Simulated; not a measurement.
# AuBr: a trial structure relaxed, part 3 of 4

Aim: relax AuBr from this start, structure reported for this formula (I4_1/amd, No. 141), and see where it ends.

DFT PBE, scalar-relativistic, plane waves, PAW. Earlier steps stand in the parts before.

**4. Full relaxation**

input.yaml

```yaml
crystal:
  lattice:
    - [-3.7080374543, 3.7080374543, 4.7616019026]
    - [3.7080374543, -3.7080374543, 4.7616019026]
    - [3.7080374543, 3.7080374543, -4.7616019026]
  atoms:
    - { symbol: Au, position: [0.875, 0.125, 0.75] }
    - { symbol: Au, position: [0.875, 0.625, 0.75] }
    - { symbol: Au, position: [0.375, 0.125, 0.25] }
    - { symbol: Au, position: [0.875, 0.125, 0.25] }
    - { symbol: Br, position: [0.2913382565, 0.2913382565, 0.0] }
    - { symbol: Br, position: [0.0413382565, 0.5413382565, 0.5] }
    - { symbol: Br, position: [0.4586617435, 0.9586617435, 0.5] }
    - { symbol: Br, position: [0.7086617435, 0.7086617435, 0.0] }
basis:
  ecutwfc: 420
kpoints:
  mp_grid: { grid: [6, 6, 6] }
hamiltonian:
  xc: pbe
scf:
  occupations: { method: gaussian, width: 0.02 }
output:
  forces: true
  stress: true
  eigenvalues: true
relax:
  adjacent_minimum: "off"
  f_tol: 0.01
  max_steps: 80
  cell: { stress_tol: 0.05 }
```

On the command line:

```sh
> dft run input.yaml --threads 1 --pin off --max-ram 2560MiB --backend cpu --events-out ev --progress --plain --runs-dir out
```

Standard output:

```text
Warning: RAYON_NUM_THREADS=1 ignored (pool sized by the plan → 1); use --threads N
Engine: dft, x86_64-unknown-linux-gnu
Pseudopotentials: kind: paw
Pseudopotential: Au, paw, valence charge 19, recommended cutoff 420 eV (normal), Au.paw
Pseudopotential: Br, paw, valence charge 7, recommended cutoff 420 eV (normal), Br.paw
Functional definition: PBE
  parameter kappa = 0.804
  parameter beta = 0.06672455060314922
  exchange = pbe_x(kappa = kappa, mu = beta*pi^2/3)
  correlation = pbe_c(beta = beta)
Crystal: 8 atoms, lattice volume = 261.879 Å³
Basis set: ecut = 420 eV, 5103 PW (Γ), exchange–correlation on 96×96×96 points (8 copies of the dense FFT grid, shifted against one another)
Bands: 63, of which v1, the nominal top of the filled ones, is band 52 counted from 1 (51 counted from 0)
Symmetry: 16 space group operations
Space group: I41/amd (ITA 141), of the structure as read, at distance tolerance 6.4e-5 Å
k-points: 30 of 216
Non-local potential: Au, projectors of the file, l = 0: 3, l = 1: 2, l = 2: 2, l = 3: 1
Non-local potential: Br, projectors of the file, l = 0: 2, l = 1: 2, l = 2: 2
PAW form: soft (Blöchl's): semilocal exchange-correlation on the pseudo side does not see the compensation charge
PAW one-centre angular grid: Au, 590 points (default); XC on 64 Gauss nodes
PAW one-centre angular grid: Br, 110 points (default); XC on 64 Gauss nodes
Initial density: superposition of atomic densities (neutral atoms: chi_scale 0, normalization atom), corrected by the library's trained network
Initial wavefunctions: pseudopotential atomic-orbital guess
Functional: x = pbe(κ = 0.804, μ = 0.2195149727645171), c = pbe(β = 0.06672455060314922)
SCF iter   1: F=—  HF=-63731.014548 eV  |F-HF|=—  |Δ(HF+E_count)|=         —  Δρ=1.50e-3  dr2=2.84e-3  ethr=1.77e-3  ⟨swp⟩=7.2  Hψ=7985  notcnv=0  defer=2
preconditioner: auto → Resta (q_TF=auto, 2.339 Å⁻¹)  ε∞=5.6  [insulator: Δε(μ)=2.155 eV  Ē_g=9.060 eV  σ=0.020 eV  W_gap=1.00  n_scr=58 (ndim 8)  ℏωp=19.5 eV  f_vac=0.166  D(μ)=0.00/eV (n_scr^D=0)  ε∞_Penn≈5.6]
SCF iter   2: F=—  HF=-63731.017876 eV  |F-HF|=—  |Δ(HF+E_count)|=   3.33e-3  Δρ=6.89e-4  dr2=4.57e-4  ethr=2.73e-6  ⟨swp⟩=3.1  Hψ=4804  notcnv=0  defer=138
SCF iter   3: F=—  HF=-63731.018414 eV  |F-HF|=—  |Δ(HF+E_count)|=   5.38e-4  Δρ=2.76e-4  dr2=9.09e-5  ethr=4.39e-7  ⟨swp⟩=2.2  Hψ=2672  notcnv=0  defer=138
SCF iter   4: F=—  HF=-63731.018401 eV  |F-HF|=—  |Δ(HF+E_count)|=   1.23e-5  Δρ=3.95e-5  dr2=4.01e-6  ethr=8.74e-8  ⟨swp⟩=2.0  Hψ=2817  notcnv=0  defer=138
SCF iter   5: F=—  HF=-63731.018411 eV  |F-HF|=—  |Δ(HF+E_count)|=   9.69e-6  Δρ=1.01e-5  dr2=3.49e-7  ethr=3.86e-9  ⟨swp⟩=2.0  Hψ=2786  notcnv=0  defer=138
SCF iter   6: F=-63731.018412 eV  HF=-63731.018411 eV  |F-HF|=4.32e-8  |Δ(HF+E_count)|=   4.40e-7  Δρ=3.16e-6  dr2=2.31e-8  ethr=9.62e-11  ⟨swp⟩=11.6  Hψ=9126  notcnv=0
SCF 1 converged in 6 iterations: F = -63731.018412 eV  dr2 = 2.31e-8
relax step   1: F+E_penalty+E_count = -63731.01841153 eV  Δ(F+E_penalty+E_count) = +0.000e0 eV  max|allowed force component| = 2.660e-3 eV/Å  Δτ_max = 0.0000 Å  P = -0.011 GPa  Ω = 261.879 Å³  (6 SCF iters, dr2 threshold 1.00e-7 eV, accepted)
Crystal: 8 atoms, lattice volume = 261.103 Å³
Basis set: ecut = 420 eV, 5095 PW (Γ), exchange–correlation on 96×96×96 points (8 copies of the dense FFT grid, shifted against one another)
Initial density: handed on by an earlier stage of this run
Initial wavefunctions: those handed on with the density
iter 1 solved again at ethr=4.30e-7 eV; its pass at ethr=3.10e-3 eV (dr2=4.47e-4 eV) is discarded
SCF iter   1: F=—  HF=-63731.019686 eV  |F-HF|=—  |Δ(HF+E_count)|=         —  Δρ=2.57e-4  dr2=7.09e-5  ethr=4.30e-7  ⟨swp⟩=3.1  Hψ=9290  notcnv=0
preconditioner: auto → Resta (q_TF=auto, 2.340 Å⁻¹)  ε∞=5.6  [insulator: Δε(μ)=2.138 eV  Ē_g=9.067 eV  σ=0.020 eV  W_gap=1.00  n_scr=58 (ndim 8)  ℏωp=19.5 eV  f_vac=0.164  D(μ)=0.00/eV (n_scr^D=0)  ε∞_Penn≈5.6]
SCF iter   2: F=—  HF=-63731.019714 eV  |F-HF|=—  |Δ(HF+E_count)|=   2.89e-5  Δρ=1.47e-4  dr2=2.62e-5  ethr=6.81e-8  ⟨swp⟩=1.0  Hψ=1890  notcnv=0
SCF iter   3: F=—  HF=-63731.019499 eV  |F-HF|=—  |Δ(HF+E_count)|=   2.15e-4  Δρ=1.54e-5  dr2=1.12e-6  ethr=2.52e-8  ⟨swp⟩=1.1  Hψ=1973  notcnv=0
SCF iter   4: F=—  HF=-63731.019500 eV  |F-HF|=—  |Δ(HF+E_count)|=   4.88e-7  Δρ=8.33e-6  dr2=3.19e-7  ethr=1.08e-9  ⟨swp⟩=2.0  Hψ=2829  notcnv=0
SCF iter   5: F=-63731.019500 eV  HF=-63731.019500 eV  |F-HF|=7.06e-9  |Δ(HF+E_count)|=   1.83e-7  Δρ=2.33e-6  dr2=1.43e-8  ethr=3.08e-11  ⟨swp⟩=4.8  Hψ=8557  notcnv=0
SCF 2 converged in 5 iterations: F = -63731.019500 eV  dr2 = 1.43e-8
relax step   2: F+E_penalty+E_count = -63731.01949973 eV  Δ(F+E_penalty+E_count) = -1.088e-3 eV  max|allowed force component| = 2.184e-3 eV/Å  Δτ_max = 0.0063 Å  P = -0.013 GPa  Ω = 261.103 Å³  energy of the carried Pulay correction = +1.357e-4 eV  (5 SCF iters, dr2 threshold 3.21e-8 eV, accepted)
Crystal: 8 atoms, lattice volume = 259.239 Å³
Basis set: ecut = 420 eV, 5071 PW (Γ), exchange–correlation on 96×96×96 points (8 copies of the dense FFT grid, shifted against one another)
iter 1 solved again at ethr=6.49e-7 eV; its pass at ethr=3.10e-3 eV (dr2=6.75e-4 eV) is discarded
SCF iter   1: F=—  HF=-63731.021109 eV  |F-HF|=—  |Δ(HF+E_count)|=         —  Δρ=7.33e-4  dr2=5.26e-4  ethr=6.49e-7  ⟨swp⟩=3.2  Hψ=11191  notcnv=0
preconditioner: auto → Resta (q_TF=auto, 2.343 Å⁻¹)  ε∞=5.6  [insulator: Δε(μ)=2.070 eV  Ē_g=9.085 eV  σ=0.020 eV  W_gap=1.00  n_scr=58 (ndim 8)  ℏωp=19.6 eV  f_vac=0.159  D(μ)=0.00/eV (n_scr^D=0)  ε∞_Penn≈5.6]
SCF iter   2: F=—  HF=-63731.021193 eV  |F-HF|=—  |Δ(HF+E_count)|=   8.39e-5  Δρ=4.15e-4  dr2=1.89e-4  ethr=5.05e-7  ⟨swp⟩=1.0  Hψ=1890  notcnv=0
SCF iter   3: F=—  HF=-63731.021245 eV  |F-HF|=—  |Δ(HF+E_count)|=   5.20e-5  Δρ=4.69e-5  dr2=9.12e-6  ethr=1.82e-7  ⟨swp⟩=2.0  Hψ=2954  notcnv=0
SCF iter   4: F=—  HF=-63731.021060 eV  |F-HF|=—  |Δ(HF+E_count)|=   1.86e-4  Δρ=2.20e-5  dr2=2.41e-6  ethr=8.77e-9  ⟨swp⟩=2.0  Hψ=2770  notcnv=0
SCF iter   5: F=—  HF=-63731.021061 eV  |F-HF|=—  |Δ(HF+E_count)|=   1.63e-6  Δρ=5.55e-6  dr2=8.82e-8  ethr=2.32e-9  ⟨swp⟩=2.0  Hψ=2836  notcnv=0
SCF iter   6: F=-63731.021061 eV  HF=-63731.021061 eV  |F-HF|=4.70e-9  |Δ(HF+E_count)|=   1.18e-7  Δρ=1.26e-6  dr2=5.24e-9  ethr=2.32e-11  ⟨swp⟩=6.8  Hψ=8284  notcnv=0
SCF 3 converged in 6 iterations: F = -63731.021061 eV  dr2 = 5.24e-9
relax step   3: F+E_penalty+E_count = -63731.02106129 eV  Δ(F+E_penalty+E_count) = -1.562e-3 eV  max|allowed force component| = 2.083e-3 eV/Å  Δτ_max = 0.0154 Å  P = +0.035 GPa  Ω = 259.239 Å³  energy of the carried Pulay correction = +4.814e-4 eV  (6 SCF iters, dr2 threshold 2.42e-8 eV, accepted)
Crystal: 8 atoms, lattice volume = 260.125 Å³
iter 1 solved again at ethr=1.59e-7 eV; its pass at ethr=3.10e-3 eV (dr2=1.66e-4 eV) is discarded
SCF iter   1: F=—  HF=-63731.021205 eV  |F-HF|=—  |Δ(HF+E_count)|=         —  Δρ=1.90e-4  dr2=5.20e-5  ethr=1.59e-7  ⟨swp⟩=3.1  Hψ=8782  notcnv=0
preconditioner: auto → Resta (q_TF=auto, 2.342 Å⁻¹)  ε∞=5.6  [insulator: Δε(μ)=2.082 eV  Ē_g=9.079 eV  σ=0.020 eV  W_gap=1.00  n_scr=58 (ndim 8)  ℏωp=19.5 eV  f_vac=0.162  D(μ)=0.00/eV (n_scr^D=0)  ε∞_Penn≈5.6]
SCF iter   2: F=—  HF=-63731.021232 eV  |F-HF|=—  |Δ(HF+E_count)|=   2.69e-5  Δρ=1.07e-4  dr2=1.78e-5  ethr=5.00e-8  ⟨swp⟩=1.0  Hψ=1890  notcnv=0
SCF iter   3: F=—  HF=-63731.021227 eV  |F-HF|=—  |Δ(HF+E_count)|=   5.56e-6  Δρ=2.01e-5  dr2=1.59e-6  ethr=1.71e-8  ⟨swp⟩=1.2  Hψ=1908  notcnv=0
SCF iter   4: F=—  HF=-63731.021012 eV  |F-HF|=—  |Δ(HF+E_count)|=   2.15e-4  Δρ=7.98e-6  dr2=2.75e-7  ethr=1.53e-9  ⟨swp⟩=2.3  Hψ=2829  notcnv=0
SCF iter   5: F=—  HF=-63731.021012 eV  |F-HF|=—  |Δ(HF+E_count)|=   1.77e-7  Δρ=2.22e-6  dr2=1.44e-8  ethr=2.64e-10  ⟨swp⟩=2.0  Hψ=2838  notcnv=0
SCF iter   6: F=—  HF=-63731.021012 eV  |F-HF|=—  |Δ(HF+E_count)|=   1.23e-8  Δρ=4.94e-7  dr2=8.15e-10  ethr=1.38e-11  ⟨swp⟩=2.2  Hψ=2915  notcnv=0
SCF iter   7: F=-63731.021012 eV  HF=-63731.021012 eV  |F-HF|=1.09e-10  |Δ(HF+E_count)|=  8.29e-10  Δρ=9.32e-8  dr2=3.23e-11  ethr=1.00e-12  ⟨swp⟩=4.5  Hψ=8003  notcnv=0
SCF 4 converged in 7 iterations: F = -63731.021012 eV  dr2 = 3.23e-11
relax step   4: F+E_penalty+E_count = -63731.02101220 eV  Δ(F+E_penalty+E_count) = +4.909e-5 eV  max|allowed force component| = 5.915e-4 eV/Å  Δτ_max = 0.0047 Å  P = +0.002 GPa  Ω = 260.125 Å³  energy of the carried Pulay correction = +3.384e-4 eV  (7 SCF iters, accepted)
Initial wavefunctions: pseudopotential atomic-orbital guess (no wavefunctions were taken with the density)
iter 1 solved again at ethr=2.27e-7 eV; its pass at ethr=3.10e-3 eV (dr2=2.36e-4 eV) is discarded
SCF iter   1: F=—  HF=-63731.019471 eV  |F-HF|=—  |Δ(HF+E_count)|=         —  Δρ=1.01e-4  dr2=8.56e-7  ethr=2.27e-7  ⟨swp⟩=4.0  Hψ=14357  notcnv=0
preconditioner: auto → Resta (q_TF=auto, 2.342 Å⁻¹)  ε∞=5.6  [insulator: Δε(μ)=2.082 eV  Ē_g=9.079 eV  σ=0.020 eV  W_gap=1.00  n_scr=58 (ndim 8)  ℏωp=19.5 eV  f_vac=0.161  D(μ)=0.00/eV (n_scr^D=0)  ε∞_Penn≈5.6]
SCF iter   2: F=—  HF=-63731.020320 eV  |F-HF|=—  |Δ(HF+E_count)|=   8.49e-4  Δρ=5.11e-5  dr2=2.08e-7  ethr=8.23e-10  ⟨swp⟩=2.3  Hψ=3365  notcnv=0
SCF iter   3: F=—  HF=-63731.020672 eV  |F-HF|=—  |Δ(HF+E_count)|=   3.52e-4  Δρ=3.26e-6  dr2=6.73e-9  ethr=2.00e-10  ⟨swp⟩=2.0  Hψ=2964  notcnv=0
SCF iter   4: F=—  HF=-63731.020673 eV  |F-HF|=—  |Δ(HF+E_count)|=   1.05e-6  Δρ=5.55e-7  dr2=4.55e-10  ethr=6.47e-12  ⟨swp⟩=2.6  Hψ=3388  notcnv=0
SCF iter   5: F=—  HF=-63731.020673 eV  |F-HF|=—  |Δ(HF+E_count)|=   1.58e-8  Δρ=1.30e-7  dr2=9.23e-11  ethr=1.00e-12  ⟨swp⟩=5.7  Hψ=6934  notcnv=0
SCF iter   6: F=-63731.020673 eV  HF=-63731.020673 eV  |F-HF|=1.46e-11  |Δ(HF+E_count)|=  4.51e-10  Δρ=5.15e-8  dr2=1.88e-11  ethr=1.00e-12  ⟨swp⟩=4.0  Hψ=5968  notcnv=0
SCF 5 converged in 6 iterations: F = -63731.020673 eV  dr2 = 1.88e-11
relax step   5: F+E_penalty+E_count = -63731.02067279 eV  Δ(F+E_penalty+E_count) = +3.394e-4 eV  max|allowed force component| = 5.896e-4 eV/Å  Δτ_max = 0.0000 Å  P = +0.002 GPa  Ω = 260.125 Å³  stress off target by 4.14e-3 GPa  SCF on the basis re-selected at this cell (its energy is not comparable with the rows above)  (6 SCF iters)
basis re-selected at this cell: Δ(F+E_penalty+E_count) = +3.394e-4 eV, ΔP = +0.000 GPa vs the last step (what re-selecting the basis moved, of the pressure what is left beyond the Pulay correction that the steps carried, after the strain that the cell walked since its last selection, with what the two solves' SCF thresholds leave and, on support functions, any second-order correction that the steps lacked; it is no measure of the basis error at this ecutwfc). This SCF's stress stands 4.14e-3 GPa from its target on what of the cell is left free (relax.cell.stress_tol is 5.00e-2 GPa) and its largest allowed force component is 5.90e-4 eV/Å (relax.f_tol is 1.00e-2 eV/Å): within both
SCF converged after 6 iterations
Free energy (F): -63731.020673 eV
Harris-Foulkes:  -63731.020673 eV  (|F-HF|=1.46e-11)
Internal energy: -63731.020673 eV  (E = F + TS)
E sigma→0 (E₀):  -63731.020673 eV
Fermi energy:    5.975233 eV
--- Per-component energies (eV) ---
  E_band       = -1926.681160
  E_kinetic    = 2949.606701
  E_local      = -15058.407046  (includes V_loc(G=0)·N_el)
  E_nonlocal   = 580.633897
  E_hartree    = 6302.228920
  E_xc         = -1961.385666
  E_vxc        = -1503.265103  (∫ρ·V_xc dr)
  E_paw        = -47817.803552  (= ΣΔE_a)
  E_vpaw       = -1499.713597  (= ΣTr[D̂ρ^β])
  E_aug_tail   = 0.005712  (compensation charges beyond the density's cutoff)
  E_ewald      = -8725.899639
  E_smearing   = -0.000000  (= −TS)
  E_closure    = 0.000000  (closes the sum)
  Σ components = -63731.020673   (vs F -63731.020673, Δ=0.00e0)
--- Forces (eV/Å), atoms counted from 1 ---
  atom   1  Au     0.00000000    -0.00000000     0.00000000
  atom   2  Au     0.00000000     0.00000000     0.00000000
  atom   3  Au     0.00000000    -0.00000000    -0.00000000
  atom   4  Au     0.00000000    -0.00000000     0.00000000
  atom   5  Br     0.00000000     0.00000000    -0.00058960
  atom   6  Br    -0.00000000    -0.00000000    -0.00058960
  atom   7  Br    -0.00000000     0.00000000     0.00058960
  atom   8  Br     0.00000000     0.00000000     0.00058960
  max |Σ_I F_I| component: 6.94e-18 eV/Å
--- Stress (GPa, compression-positive) ---
        0.004140       0.000000       0.000000
        0.000000       0.004140      -0.000000
        0.000000       0.000000      -0.001954
  P = ⅓ Tr σ = 0.0021 GPa (0.021 kbar)
--- Band table (eV; the first three rows and the last of 30) ---
  k-point 0: bands = ["-98.8187", "-98.8186", "-98.8186", "-98.8185", "-50.6028", "-50.6024", "-50.5991", "-50.5991", "-50.1805", "-50.1731", "-50.1731", "-50.1687", "-50.1163", "-50.1139", "-50.1139", "-50.1115", "-10.2748", "-10.1208", "-9.7569", "-9.7387", "-0.9093", "-0.9093", "-0.1381", "0.0320", "0.9825", "0.9825", "1.5585", "1.5716", "1.6111", "1.6111", "2.1695", "2.1695", "2.2257", "2.3698", "2.5167", "2.5371", "2.6287", "2.6997", "2.9396", "2.9396", "2.9791", "3.0936", "3.0936", "3.1248", "3.1248", "3.1797", "3.6259", "4.1667", "4.1667", "4.4401", "4.4401", "4.9342", "7.0163", "7.4695", "8.5457", "8.9666", "8.9666", "9.8519", "9.8519", "10.1674", "12.4947", "12.7635", "13.2708"]
  k-point 1: bands = ["-98.8187", "-98.8186", "-98.8186", "-98.8185", "-50.6026", "-50.6022", "-50.5993", "-50.5993", "-50.1799", "-50.1735", "-50.1728", "-50.1690", "-50.1161", "-50.1141", "-50.1138", "-50.1117", "-10.2401", "-10.0995", "-9.7848", "-9.7759", "-0.8505", "-0.8104", "-0.1755", "0.0671", "0.9802", "1.0544", "1.2785", "1.4109", "1.5289", "1.6567", "1.9462", "2.2095", "2.2349", "2.2753", "2.5362", "2.5860", "2.6450", "2.8857", "2.9793", "3.0176", "3.0923", "3.1143", "3.1686", "3.1998", "3.2770", "3.2915", "3.5843", "4.0382", "4.1305", "4.1465", "4.4350", "4.8698", "7.0971", "7.8996", "8.6774", "8.7116", "8.8856", "9.1720", "9.9503", "11.0509", "12.3848", "13.0578", "13.3158"]
  k-point 2: bands = ["-98.8187", "-98.8186", "-98.8186", "-98.8185", "-50.6019", "-50.6015", "-50.6000", "-50.5999", "-50.1786", "-50.1749", "-50.1719", "-50.1698", "-50.1157", "-50.1146", "-50.1134", "-50.1121", "-10.1444", "-10.0392", "-9.8765", "-9.8581", "-0.6941", "-0.5439", "-0.2975", "0.0612", "0.9847", "1.0002", "1.1856", "1.2404", "1.4935", "1.5275", "1.8217", "1.9144", "1.9377", "2.2338", "2.6102", "2.7221", "2.9547", "3.0182", "3.1223", "3.1331", "3.1654", "3.1723", "3.2658", "3.3704", "3.3965", "3.4886", "3.5160", "3.6711", "3.9838", "4.0702", "4.4439", "4.7053", "7.3937", "8.1277", "8.2327", "8.4076", "8.6807", "9.9359", "10.3046", "11.6162", "12.2381", "12.5665", "13.3364"]
  k-point 29: bands = ["-98.8186", "-98.8186", "-98.8186", "-98.8186", "-50.6026", "-50.6026", "-50.5991", "-50.5991", "-50.1746", "-50.1746", "-50.1729", "-50.1729", "-50.1142", "-50.1142", "-50.1139", "-50.1139", "-10.1249", "-10.1249", "-9.8302", "-9.8302", "-0.9681", "-0.9681", "0.0103", "0.0103", "1.2419", "1.2419", "1.8190", "1.8190", "1.8389", "1.8389", "2.0048", "2.0048", "2.2158", "2.2158", "2.4941", "2.4941", "2.6490", "2.6490", "2.8733", "2.8733", "2.9078", "2.9078", "3.0136", "3.0136", "3.1226", "3.1226", "3.4595", "3.4595", "3.9564", "3.9564", "4.7706", "4.7706", "7.5056", "7.5056", "8.8226", "8.8226", "10.8457", "10.8457", "11.4645", "11.4645", "11.7156", "11.7156", "12.7645"]
--- Relaxed structure (4 steps of the walk, 4 accepted, 1 SCFs on fresh bases) ---
  F+E_penalty+E_count = -63731.02067279 eV   max|allowed force component| = 5.896e-4 eV/Å   (the final SCF, on the basis selected at the relaxed cell)
  cell:  # Å, volume = 260.1252 Å³
    - [-3.728866445010995, 3.728866445010995, 4.67701585157088]
    - [3.728866445010995, -3.728866445010995, 4.67701585157088]
    - [3.728866445010995, 3.728866445010995, -4.67701585157088]
  atoms:
    - { symbol: Au, position: [0.875, 0.12500000000000003, 0.7500000000000001] }
    - { symbol: Au, position: [0.875, 0.625, 0.75] }
    - { symbol: Au, position: [0.375, 0.12499999999999999, 0.24999999999999997] }
    - { symbol: Au, position: [0.8749999999999999, 0.12500000000000006, 0.24999999999999994] }
    - { symbol: Br, position: [0.2931198663009901, 0.2931198663009901, 1.1160599772508374e-34] }
    - { symbol: Br, position: [0.04311986630099008, 0.5431198663009901, 0.49999999999999994] }
    - { symbol: Br, position: [0.45688013369901015, 0.95688013369901, 0.49999999999999994] }
    - { symbol: Br, position: [0.7068801336990099, 0.7068801336990099, -4.947361817526374e-34] }
```

Run time: 69 s. Hardware: 1 thread of Intel Xeon 6975P-C (Granite Rapids), shared host; peak memory 0.73 GiB.

Step by step:

```
step  energy from step 1 (eV/cell)  largest force component (eV/Å)  pressure (GPa)  volume (Å³)
   1                        0.0000                          0.0027           -0.01       261.88
   2                       -0.0011                          0.0022           -0.01       261.10
   3                       -0.0026                          0.0021            0.03       259.24
   4                       -0.0026                          0.0006            0.00       260.13
   5                       -0.0023                          0.0006            0.00       260.13
```

Step 1 is the start. Step 5 repeats the geometry before it on a plane-wave basis chosen anew for that cell, so its energy need not be comparable with the rows above.

Lengths and angles in the start's conventional setting:

|  | before | after | change |
| --- | --- | --- | --- |
| a (Å) | 7.416 | 7.458 | +0.6 % |
| b (Å) | 7.416 | 7.458 | +0.6 % |
| c (Å) | 9.523 | 9.354 | -1.8 % |
| volume (Å³/atom) | 32.73 | 32.52 | -0.7 % |
| shortest distance (Å) | 2.439 | 2.439 | 0.0 % |
| space group (0.01 Å) | I4_1/amd | I4_1/amd | same |

The run keeps the 16 symmetry operations of the start, so it could not have lowered the symmetry.

(Part 3 of 4 ends here.)
